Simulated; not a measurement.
# CsNdBr4: from a guess to a relaxed structure

Where does this trial cell of CsNdBr4 go when cell and atoms are let free?

Method: DFT PBE, scalar-relativistic, plane waves, PAW; 4f electrons in the core of a trivalent norm-conserving potential.

## Step 1: Starting point

Symmetry: P4/mmm, No. 123, tetragonal system. Conventional cell: a = 4.808 Å, b = 4.808 Å, c = 8.339 Å, α = 90.00°, β = 90.00°, γ = 90.00°. Around Cs (site symmetry 4/mmm) lie 6 Br at 2.35 to 2.40 Å. Around Nd (site symmetry 4/mmm) lie 8 Br at 3.86 Å. Around Br (site symmetry 4mm) lie 1 Cs at 2.35 Å. Br (site symmetry mmm) has 2 Cs at 2.40 Å as nearest neighbours.

Structure file:

```cif
data_structure
_symmetry_space_group_name_H-M 'P4/mmm'
_symmetry_Int_Tables_number 123
_cell_length_a 4.8082
_cell_length_b 4.8082
_cell_length_c 8.3385
_cell_angle_alpha 90.000
_cell_angle_beta 90.000
_cell_angle_gamma 90.000
_cell_volume 192.78
loop_
_atom_site_label
_atom_site_type_symbol
_atom_site_symmetry_multiplicity
_atom_site_Wyckoff_symbol
_atom_site_fract_x
_atom_site_fract_y
_atom_site_fract_z
_atom_site_occupancy
Cs1 Cs 1 a 0.00000 0.00000 0.00000 1
Nd1 Nd 1 d 0.50000 0.50000 0.50000 1
Br1 Br 2 g 0.00000 0.00000 0.71859 1
Br2 Br 2 f 0.50000 0.00000 0.00000 1
```

The cell is invented: species swapped into a database cell of AlTlF4 (P4/mmm, No. 123), with Cs on the Al sites, Nd on the Tl sites and Br on the F sites. Lengths come from tabulated atomic sizes and are only a guess.

## Step 2: The guess as it stands, on a coarse mesh

Input file input.yaml:

```yaml
crystal:
  lattice:
    - [4.80822758, 0.0, 0.0]
    - [0.0, 4.80822758, 0.0]
    - [0.0, 0.0, 8.33854873]
  atoms:
    - { symbol: Cs, position: [0.0, 0.0, 0.0] }
    - { symbol: Nd, position: [0.5, 0.5, 0.5] }
    - { symbol: Br, position: [0.0, 0.0, 0.71859187] }
    - { symbol: Br, position: [0.0, 0.0, 0.28140813] }
    - { symbol: Br, position: [0.5, 0.0, 0.0] }
    - { symbol: Br, position: [0.0, 0.5, 0.0] }
basis:
  ecutwfc: 660
kpoints:
  mp_grid: { grid: [4, 4, 2] }
hamiltonian:
  xc: pbe
  pseudopotentials:
    kind: paw
    paw: { Nd: "pseudopotentials/pbe/nc/lanthanide_3plus/Nd.nc.paw" }
scf:
  occupations: { method: gaussian, width: 0.1 }
  lower_state_search: "off"
output:
  forces: true
  stress: true
  eigenvalues: true
```

Run with:

```bash
> dft run input.yaml --threads 1 --pin off --max-ram 2560MiB --backend cpu --events-out ev --progress --plain --runs-dir out
```

What it wrote, cut to the lines that bear on the results:

```text
[...]
SCF converged after 11 iterations
Free energy (F): -17832.527367 eV
[...]
E sigma→0 (E₀):  -17832.505548 eV
Entropy (-TS):   -0.043638 eV (-7.273 meV/atom)
Fermi energy:    7.519655 eV
[...]
--- Forces (eV/Å), atoms counted from 1 ---
  atom   1  Cs    -0.00000000     0.00000000     0.00000000
  atom   2  Nd     0.00000000    -0.00000000     0.00000000
  atom   3  Br     0.00000000     0.00000000    -9.53394689
  atom   4  Br     0.00000000     0.00000000     9.53394689
  atom   5  Br    -0.00000000    -0.00000000     0.00000000
  atom   6  Br     0.00000000     0.00000000     0.00000000
[...]
--- Stress (GPa, compression-positive) ---
       27.049457       0.000000       0.000000
        0.000000      27.049457       0.000000
        0.000000       0.000000      36.288931
  P = ⅓ Tr σ = 30.1293 GPa (301.293 kbar)
--- Band table (eV; the first three rows and the last of 12) ---
[...]
```

Run time: 12 s. Hardware: 1 thread of Arm Neoverse V1, shared host; peak memory 0.52 GiB.

Read-out: pressure 30.1 GPa, largest force 9.53 eV/Å, gap on this mesh none (metal). A cheap, loose relaxation comes first.

[end of part 1 of 3]
